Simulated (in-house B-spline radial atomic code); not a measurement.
# Th²³⁺: binding energies from hole states

Wanted: ΔSCF binding energies of Th²³⁺.

The numbers are computed with in-house B-spline radial atomic code version 1 (Dirac-Hartree-Fock, average of configuration, Fermi nucleus, basis-set limit), except any that are marked as measured or tabulated.

### Step 1. The atom as given

* element: thorium (Z = 90)
* charge: +23
* electrons: 67
* configuration: [Kr] 4d10 4f14 5s2 5p5
* Hamiltonian: Dirac-Coulomb
* nucleus: Fermi, rms radius 5.785 fm

Outer shells as boxes (Hund's rule):

[Kr] 4d10 4f14 5s2 5p5
```
[Kr] core
4d [↑↓][↑↓][↑↓][↑↓][↑↓]
4f [↑↓][↑↓][↑↓][↑↓][↑↓][↑↓][↑↓]
5s [↑↓]
5p [↑↓][↑↓][↑ ]
```

The boxes draw the filling by Hund's rule, which heavy ions in jj coupling don't follow; these runs average over all states of the configuration.

Input settings:

```ini
Z = 90
electrons = 67.0
configuration = [Kr] 4d10 4f14 5s2 5p5
hamiltonian = dirac
method = hf
spin_polarised = False
nucleus = fermi
rms_radius = 5.7848
mass_number = 232
atomic_mass = 232.038053606
speed_of_light = 137.035999084
```

From the earlier run of the reference: total energy -26311.253452 hartree. Levels, eight at most:

| orbital | occupation | energy (eV) | <r> (bohr) |
| --- | --- | --- | --- |
| 4p3/2 | 4 | -1519.17 | 0.3628 |
| 4d3/2 | 4 | -1262.91 | 0.3600 |
| 4d5/2 | 6 | -1223.48 | 0.3702 |
| 4f5/2 | 6 | -888.81 | 0.3581 |
| 4f7/2 | 8 | -878.74 | 0.3631 |
| 5s1/2 | 2 | -789.50 | 0.6629 |
| 5p1/2 | 1.66667 | -721.33 | 0.6809 |
| 5p3/2 | 3.33333 | -663.59 | 0.7362 |

### Step 2. The 1s hole

The settings differ from step 1 so:

```diff
@@ -1,4 +1,4 @@
 Z = 90
-electrons = 67.0
-configuration = [Kr] 4d10 4f14 5s2 5p5
+electrons = 66.0
+configuration = 1s1 2s2 2p6 3s2 3p6 3d10 4s2 4p6 4d10 4f14 5s2 5p5
 hamiltonian = dirac
```

From the run's result record (rounded, not every field):

```text
status: converged
scf [iteration, energy, orbital gradient]:
  - [1, -22026.2819945, 6.04]
  - [2, -22190.4923758, 3.16]
  - [3, -22231.5121216, 0.878]
  - [4, -22235.3990561, 0.251]
  - [5, -22235.6729066, 0.116]
  - [6, -22235.7439218, 0.00299]
  - [7, -22235.7439608, 0.000387]
  - [8, -22235.7439613, 3.03e-05]
  - [9, -22235.7439613, 9.55e-07]
  - [10, -22235.7439613, 3.14e-08]
energy [hartree]: {"total": -22235.7439613, "kinetic": 26444.1236775, "nuclear": -56319.4408192, "coulomb": 7995.69783829, "exact_exchange": -356.124657887}
breit [hartree]: {"gaunt": 20.5567, "retardation": -2.736305, "frequency_dependence": -0.4961061}
qed [hartree]: {"self_energy": 19.34843, "uehling": -4.50529, "wichmann_kroll": 0.2337224}
recoil [hartree]: 0.03248455
total_with_corrections [hartree]: -22203.3103318
orbitals [hartree, bohr; first row names the columns]:
  - ["name", "occ", "eps", "<r>"]
  - ["1s1/2", 1.0, -4140.3521, 0.014078]
  - ["2s1/2", 2.0, -795.74629, 0.057908]
  - ["2p1/2", 2.0, -771.99086, 0.046856]
  - ["2p3/2", 4.0, -640.52444, 0.056789]
  - ["3s1/2", 2.0, -219.23856, 0.15019]
  - ["3p1/2", 2.0, -207.2327, 0.14085]
  - ["3p3/2", 4.0, -176.66016, 0.15861]
  - ["3d3/2", 4.0, -156.06508, 0.13693]
  - ["3d5/2", 6.0, -149.769, 0.14227]
  - ["4s1/2", 2.0, -72.411361, 0.32572]
  - ["4p1/2", 2.0, -66.74084, 0.32367]
  - ["4p3/2", 4.0, -58.638135, 0.3571]
  - ["4d3/2", 4.0, -49.082429, 0.35329]
  - ["4d5/2", 6.0, -47.540077, 0.36354]
  - ["4f5/2", 6.0, -34.965004, 0.35011]
  - ["4f7/2", 8.0, -34.56663, 0.35507]
  - ["5s1/2", 2.0, -30.723013, 0.65039]
  - ["5p1/2", 1.6667, -28.229013, 0.66549]
  - ["5p3/2", 3.3333, -25.963378, 0.71989]
sum_r [bohr^k]: {"-1": 625.8468, "1": 19.14094, "2": 8.733856}
energy_minus_base [hartree]: 4075.50949
energy_minus_base_with_corrections [hartree]: 4050.45721
```

Run time: 1 s. Hardware: 1 thread, shared host.

energy_minus_base is the energy less that of the reference run.

### Step 3. The 2s hole

The settings differ from step 2 so:

```diff
@@ -2,3 +2,3 @@
 electrons = 66.0
-configuration = 1s1 2s2 2p6 3s2 3p6 3d10 4s2 4p6 4d10 4f14 5s2 5p5
+configuration = 1s2 2s1 2p6 3s2 3p6 3d10 4s2 4p6 4d10 4f14 5s2 5p5
 hamiltonian = dirac
```

Results of the run:

```text
status: converged
scf [iteration, energy, orbital gradient]:
  - [1, -25326.7767137, 6.02]
  - [2, -25489.9874556, 3.13]
  - [3, -25530.1294634, 0.878]
  - [4, -25533.9481447, 0.253]
  - [5, -25534.2204892, 0.115]
  - [6, -25534.2901037, 0.00485]
  - [7, -25534.2901373, 0.000383]
  - [8, -25534.2901377, 3.56e-05]
  - [9, -25534.2901377, 9.36e-07]
  - [10, -25534.2901377, 2.69e-08]
energy [hartree]: {"total": -25534.2901378, "kinetic": 30687.2625617, "nuclear": -63967.596402, "coulomb": 8146.49935623, "exact_exchange": -400.455653648}
breit [hartree]: {"gaunt": 36.4682, "retardation": -3.873609, "frequency_dependence": -0.933161}
qed [hartree]: {"self_energy": 28.97904, "uehling": -6.981798, "wichmann_kroll": 0.3634309}
recoil [hartree]: 0.03437567
total_with_corrections [hartree]: -25480.233658
orbitals [hartree, bohr; first row names the columns]:
  - ["name", "occ", "eps", "<r>"]
  - ["1s1/2", 2.0, -4095.6855, 0.014104]
  - ["2s1/2", 1.0, -790.73227, 0.058402]
  - ["2p1/2", 2.0, -761.93962, 0.047309]
  - ["2p3/2", 4.0, -634.31921, 0.057172]
  - ["3s1/2", 2.0, -217.94268, 0.15072]
  - ["3p1/2", 2.0, -205.65006, 0.14168]
  - ["3p3/2", 4.0, -175.73727, 0.15925]
  - ["3d3/2", 4.0, -155.84595, 0.13726]
  - ["3d5/2", 6.0, -149.63271, 0.14253]
  - ["4s1/2", 2.0, -72.098332, 0.32682]
  - ["4p1/2", 2.0, -66.360184, 0.32516]
  - ["4p3/2", 4.0, -58.420591, 0.35823]
  - ["4d3/2", 4.0, -49.03873, 0.35376]
  - ["4d5/2", 6.0, -47.517249, 0.36388]
  - ["4f5/2", 6.0, -35.03692, 0.34964]
  - ["4f7/2", 8.0, -34.63685, 0.35459]
  - ["5s1/2", 2.0, -30.636889, 0.65216]
  - ["5p1/2", 1.6667, -28.127045, 0.6679]
  - ["5p3/2", 3.3333, -25.903864, 0.72162]
sum_r [bohr^k]: {"-1": 710.8668, "1": 19.12858, "2": 8.758371}
energy_minus_base [hartree]: 776.963314
energy_minus_base_with_corrections [hartree]: 773.533887
```

Run time: 1.1 s. Hardware: 1 thread, shared host.

Radial density 4πr²n(r) and radial functions P(r) = rR(r):

```csv
r (bohr),4πr²n,2s1/2,5p3/2
0.00133,27.71,1.2968,0.0052
0.00198,45.09,1.6303,0.0107
0.00294,69.11,1.9689,0.0217
0.00438,97.88,2.2364,0.0431
0.00651,123.2,2.2789,0.0824
0.00969,133.3,1.8714,0.1500
0.0144,125.6,0.7815,0.2519
0.0215,123.0,-1.0530,0.3732
0.0319,146.7,-3.0740,0.4371
0.0475,154.7,-4.1911,0.2993
0.0707,129.2,-3.4798,-0.1375
0.105,159.3,-1.6590,-0.5786
0.156,142.2,-0.3838,-0.3116
0.233,104.9,-0.0319,0.6479
0.346,110.0,0.0015,0.6321
0.515,43.61,0.0004,-0.8257
0.767,15.63,-0.0007,-1.4073
1.14,1.558,-0.0002,-0.5454
1.70,0.009411,0.0000,-0.0470
2.53,1.048e-06,0.0000,-0.0005
```

On the record's full grid the radial density has clear maxima near r = 0.0097, 0.039, 0.13, 0.28 bohr.

### Step 4. The 2p1/2 hole

In configurations, a minus sign after the shell means j = l − 1/2 and a plus sign j = l + 1/2; the count of electrons follows.

The settings differ from step 3 so:

```diff
@@ -2,3 +2,3 @@
 electrons = 66.0
-configuration = 1s2 2s1 2p6 3s2 3p6 3d10 4s2 4p6 4d10 4f14 5s2 5p5
+configuration = 1s2 2s2 2p-1 2p+4 3s2 3p6 3d10 4s2 4p6 4d10 4f14 5s2 5p5
 hamiltonian = dirac
```

Results of the run:

```text
status: converged
scf [iteration, energy, orbital gradient]:
  - [1, -25355.23296, 6.03]
  - [2, -25518.5718039, 3.14]
  - [3, -25558.9271635, 0.878]
  - [4, -25562.7623714, 0.253]
  - [5, -25563.0350617, 0.115]
  - [6, -25563.105015, 0.00455]
  - [7, -25563.1050499, 0.000384]
  - [8, -25563.1050503, 3.45e-05]
  - [9, -25563.1050503, 1.11e-06]
  - [10, -25563.1050503, 2.7e-08]
energy [hartree]: {"total": -25563.1050503, "kinetic": 30733.7952055, "nuclear": -64018.1134647, "coulomb": 8122.61572397, "exact_exchange": -401.402515094}
breit [hartree]: {"gaunt": 34.9728, "retardation": -3.705722, "frequency_dependence": -0.9117572}
qed [hartree]: {"self_energy": 30.68578, "uehling": -7.384115, "wichmann_kroll": 0.3825383}
recoil [hartree]: 0.03736939
total_with_corrections [hartree]: -25509.0281514
orbitals [hartree, bohr; first row names the columns]:
  - ["name", "occ", "eps", "<r>"]
  - ["1s1/2", 2.0, -4100.478, 0.014093]
  - ["2s1/2", 2.0, -790.55279, 0.0582]
  - ["2p1/2", 1.0, -765.48892, 0.047464]
  - ["2p3/2", 4.0, -636.61919, 0.057075]
  - ["3s1/2", 2.0, -218.37454, 0.15063]
  - ["3p1/2", 2.0, -205.57506, 0.14153]
  - ["3p3/2", 4.0, -176.0046, 0.15908]
  - ["3d3/2", 4.0, -155.78282, 0.13727]
  - ["3d5/2", 6.0, -149.78244, 0.14237]
  - ["4s1/2", 2.0, -72.197376, 0.3265]
  - ["4p1/2", 2.0, -66.348189, 0.32514]
  - ["4p3/2", 4.0, -58.483235, 0.35791]
  - ["4d3/2", 4.0, -49.023394, 0.3538]
  - ["4d5/2", 6.0, -47.550249, 0.36362]
  - ["4f5/2", 6.0, -35.020221, 0.34975]
  - ["4f7/2", 8.0, -34.621932, 0.35468]
  - ["5s1/2", 2.0, -30.663878, 0.65163]
  - ["5p1/2", 1.6667, -28.124304, 0.66793]
  - ["5p3/2", 3.3333, -25.921086, 0.72113]
sum_r [bohr^k]: {"-1": 711.4357, "1": 19.13241, "2": 8.753419}
energy_minus_base [hartree]: 748.148401
energy_minus_base_with_corrections [hartree]: 744.739393
```

It took 1.2 s on 1 thread, shared host.

### Step 5. The 2p3/2 hole

The settings differ from step 4 so:

```diff
@@ -2,3 +2,3 @@
 electrons = 66.0
-configuration = 1s2 2s2 2p-1 2p+4 3s2 3p6 3d10 4s2 4p6 4d10 4f14 5s2 5p5
+configuration = 1s2 2s2 2p-2 2p+3 3s2 3p6 3d10 4s2 4p6 4d10 4f14 5s2 5p5
 hamiltonian = dirac
```

Results of the run:

```text
status: converged
scf [iteration, energy, orbital gradient]:
  - [1, -25481.7632114, 6.02]
  - [2, -25644.9295742, 3.13]
  - [3, -25685.0948681, 0.878]
  - [4, -25688.9140449, 0.253]
  - [5, -25689.1862389, 0.115]
  - [6, -25689.2558606, 0.00436]
  - [7, -25689.255895, 0.000374]
  - [8, -25689.2558954, 3.14e-05]
  - [9, -25689.2558954, 1.4e-06]
  - [10, -25689.2558954, 2.36e-08]
energy [hartree]: {"total": -25689.2558955, "kinetic": 31207.4747822, "nuclear": -64638.8716978, "coulomb": 8146.58365974, "exact_exchange": -404.442639593}
breit [hartree]: {"gaunt": 36.28798, "retardation": -3.703136, "frequency_dependence": -0.718906}
qed [hartree]: {"self_energy": 30.66032, "uehling": -7.446737, "wichmann_kroll": 0.3863657}
recoil [hartree]: 0.03658666
total_with_corrections [hartree]: -25633.7534283
orbitals [hartree, bohr; first row names the columns]:
  - ["name", "occ", "eps", "<r>"]
  - ["1s1/2", 2.0, -4095.4268, 0.014099]
  - ["2s1/2", 2.0, -789.27999, 0.058252]
  - ["2p1/2", 2.0, -762.95944, 0.04731]
  - ["2p3/2", 3.0, -635.56459, 0.0574]
  - ["3s1/2", 2.0, -218.17776, 0.15074]
  - ["3p1/2", 2.0, -205.71345, 0.14165]
  - ["3p3/2", 4.0, -175.65921, 0.15911]
  - ["3d3/2", 4.0, -155.91721, 0.1372]
  - ["3d5/2", 6.0, -149.54523, 0.14259]
  - ["4s1/2", 2.0, -72.150617, 0.32668]
  - ["4p1/2", 2.0, -66.375154, 0.32511]
  - ["4p3/2", 4.0, -58.404389, 0.35827]
  - ["4d3/2", 4.0, -49.056368, 0.35364]
  - ["4d5/2", 6.0, -47.500685, 0.36398]
  - ["4f5/2", 6.0, -35.03688, 0.34964]
  - ["4f7/2", 8.0, -34.635477, 0.35461]
  - ["5s1/2", 2.0, -30.651087, 0.6519]
  - ["5p1/2", 1.6667, -28.130923, 0.66781]
  - ["5p3/2", 3.3333, -25.901473, 0.72172]
sum_r [bohr^k]: {"-1": 718.3338, "1": 19.12947, "2": 8.758285}
energy_minus_base [hartree]: 621.997556
energy_minus_base_with_corrections [hartree]: 620.014116
```

Wall time 1 s (1 thread, shared host).

### Step 6. The 3s hole

The settings differ from step 5 so:

```diff
@@ -2,3 +2,3 @@
 electrons = 66.0
-configuration = 1s2 2s2 2p-2 2p+3 3s2 3p6 3d10 4s2 4p6 4d10 4f14 5s2 5p5
+configuration = 1s2 2s2 2p6 3s1 3p6 3d10 4s2 4p6 4d10 4f14 5s2 5p5
 hamiltonian = dirac
```

Results of the run:

```text
status: converged
scf [iteration, energy, orbital gradient]:
  - [1, -25896.0507011, 6.01]
  - [2, -26056.9085702, 3.07]
  - [3, -26095.2319549, 0.872]
  - [4, -26098.9117687, 0.254]
  - [5, -26099.1792201, 0.121]
  - [6, -26099.2461391, 0.00374]
  - [7, -26099.2461722, 0.000425]
  - [8, -26099.2461726, 3.98e-05]
  - [9, -26099.2461726, 1.06e-06]
  - [10, -26099.2461726, 3.04e-08]
energy [hartree]: {"total": -26099.2461726, "kinetic": 31530.6571598, "nuclear": -65467.2982741, "coulomb": 8251.89863189, "exact_exchange": -414.503690246}
breit [hartree]: {"gaunt": 38.21106, "retardation": -4.031706, "frequency_dependence": -0.9089874}
qed [hartree]: {"self_energy": 30.39285, "uehling": -7.327939, "wichmann_kroll": 0.3806419}
recoil [hartree]: 0.03541461
total_with_corrections [hartree]: -26042.4948369
orbitals [hartree, bohr; first row names the columns]:
  - ["name", "occ", "eps", "<r>"]
  - ["1s1/2", 2.0, -4085.1313, 0.014103]
  - ["2s1/2", 2.0, -783.82074, 0.058445]
  - ["2p1/2", 2.0, -755.63944, 0.047487]
  - ["2p3/2", 4.0, -629.09216, 0.057384]
  - ["3s1/2", 1.0, -217.06858, 0.15183]
  - ["3p1/2", 2.0, -203.62971, 0.14247]
  - ["3p3/2", 4.0, -174.09336, 0.16016]
  - ["3d3/2", 4.0, -154.22438, 0.13832]
  - ["3d5/2", 6.0, -148.18323, 0.14356]
  - ["4s1/2", 2.0, -71.822973, 0.32755]
  - ["4p1/2", 2.0, -66.070186, 0.32642]
  - ["4p3/2", 4.0, -58.181296, 0.35951]
  - ["4d3/2", 4.0, -48.816927, 0.35535]
  - ["4d5/2", 6.0, -47.322744, 0.36538]
  - ["4f5/2", 6.0, -35.074169, 0.35007]
  - ["4f7/2", 8.0, -34.679274, 0.35493]
  - ["5s1/2", 2.0, -30.565706, 0.65358]
  - ["5p1/2", 1.6667, -28.050679, 0.66973]
  - ["5p3/2", 3.3333, -25.837162, 0.72349]
sum_r [bohr^k]: {"-1": 727.5363, "1": 19.09618, "2": 8.784467}
energy_minus_base [hartree]: 212.007279
energy_minus_base_with_corrections [hartree]: 211.272708
```

Run time: 1.2 s. Hardware: 1 thread, shared host.

### Step 7. The 3p1/2 hole

The settings differ from step 6 so:

```diff
@@ -2,3 +2,3 @@
 electrons = 66.0
-configuration = 1s2 2s2 2p6 3s1 3p6 3d10 4s2 4p6 4d10 4f14 5s2 5p5
+configuration = 1s2 2s2 2p6 3s2 3p-1 3p+4 3d10 4s2 4p6 4d10 4f14 5s2 5p5
 hamiltonian = dirac
```

Results of the run:

```text
status: converged
scf [iteration, energy, orbital gradient]:
  - [1, -25908.6195582, 6.01]
  - [2, -26069.7141123, 3.62]
  - [3, -26108.2082714, 0.979]
  - [4, -26111.9038956, 0.254]
  - [5, -26112.1718968, 0.138]
  - [6, -26112.23915, 0.00379]
  - [7, -26112.2391829, 0.000397]
  - [8, -26112.2391833, 3.9e-05]
  - [9, -26112.2391833, 1.08e-06]
  - [10, -26112.2391833, 2.56e-08]
energy [hartree]: {"total": -26112.2391833, "kinetic": 31549.8501383, "nuclear": -65491.0701595, "coulomb": 8244.03256151, "exact_exchange": -415.051723695}
breit [hartree]: {"gaunt": 37.91334, "retardation": -4.000674, "frequency_dependence": -0.9138138}
qed [hartree]: {"self_energy": 30.78329, "uehling": -7.420535, "wichmann_kroll": 0.3849782}
recoil [hartree]: 0.03609848
total_with_corrections [hartree]: -26055.4564977
orbitals [hartree, bohr; first row names the columns]:
  - ["name", "occ", "eps", "<r>"]
  - ["1s1/2", 2.0, -4086.0442, 0.014102]
  - ["2s1/2", 2.0, -784.46372, 0.058389]
  - ["2p1/2", 2.0, -755.76712, 0.047525]
  - ["2p3/2", 4.0, -629.56001, 0.05737]
  - ["3s1/2", 2.0, -216.56827, 0.15139]
  - ["3p1/2", 1.0, -204.41358, 0.14295]
  - ["3p3/2", 4.0, -174.55628, 0.16003]
  - ["3d3/2", 4.0, -154.04596, 0.13824]
  - ["3d5/2", 6.0, -148.42459, 0.14348]
  - ["4s1/2", 2.0, -71.918163, 0.32759]
  - ["4p1/2", 2.0, -65.994936, 0.32622]
  - ["4p3/2", 4.0, -58.220163, 0.35935]
  - ["4d3/2", 4.0, -48.822104, 0.35528]
  - ["4d5/2", 6.0, -47.344879, 0.36521]
  - ["4f5/2", 6.0, -35.046723, 0.35029]
  - ["4f7/2", 8.0, -34.69491, 0.35467]
  - ["5s1/2", 2.0, -30.588012, 0.65322]
  - ["5p1/2", 1.6667, -28.035009, 0.66997]
  - ["5p3/2", 3.3333, -25.846894, 0.72323]
sum_r [bohr^k]: {"-1": 727.8022, "1": 19.09953, "2": 8.782422}
energy_minus_base [hartree]: 199.014268
energy_minus_base_with_corrections [hartree]: 198.311047
```

It took 1.2 s on 1 thread, shared host.

### Step 8. What the holes cost

| hole | ΔSCF (eV) | with Breit, QED, recoil (eV) | −ε of the parent (eV) | −ε less ΔSCF (eV) |
| --- | --- | --- | --- | --- |
| 1s | 110900.3 | 110218.6 | 110990.2 | 89.96 |
| 2s | 21142.2 | 21048.9 | 21191.6 | 49.33 |
| 2p1/2 | 20358.2 | 20265.4 | 20413.0 | 54.87 |
| 2p3/2 | 16925.4 | 16871.4 | 16974.7 | 49.32 |
| 3s | 5769.01 | 5749.02 | 5792.59 | 23.58 |
| 3p1/2 | 5415.45 | 5396.32 | 5440.49 | 25.03 |

What this shows: Every ΔSCF value lies below −ε, since the other electrons relax into the hole: by 90.0 eV for 1s and 25.03 eV for 3p1/2. The spin-orbit splitting of the 2p hole is 3393.95 eV with those corrections. Two partly filled shells share a symmetry and can mix in the average, which may lower the energy, in these hole states: 2p1/2; 2p3/2; 3p1/2. Values are for the free ion, measured from the vacuum level.
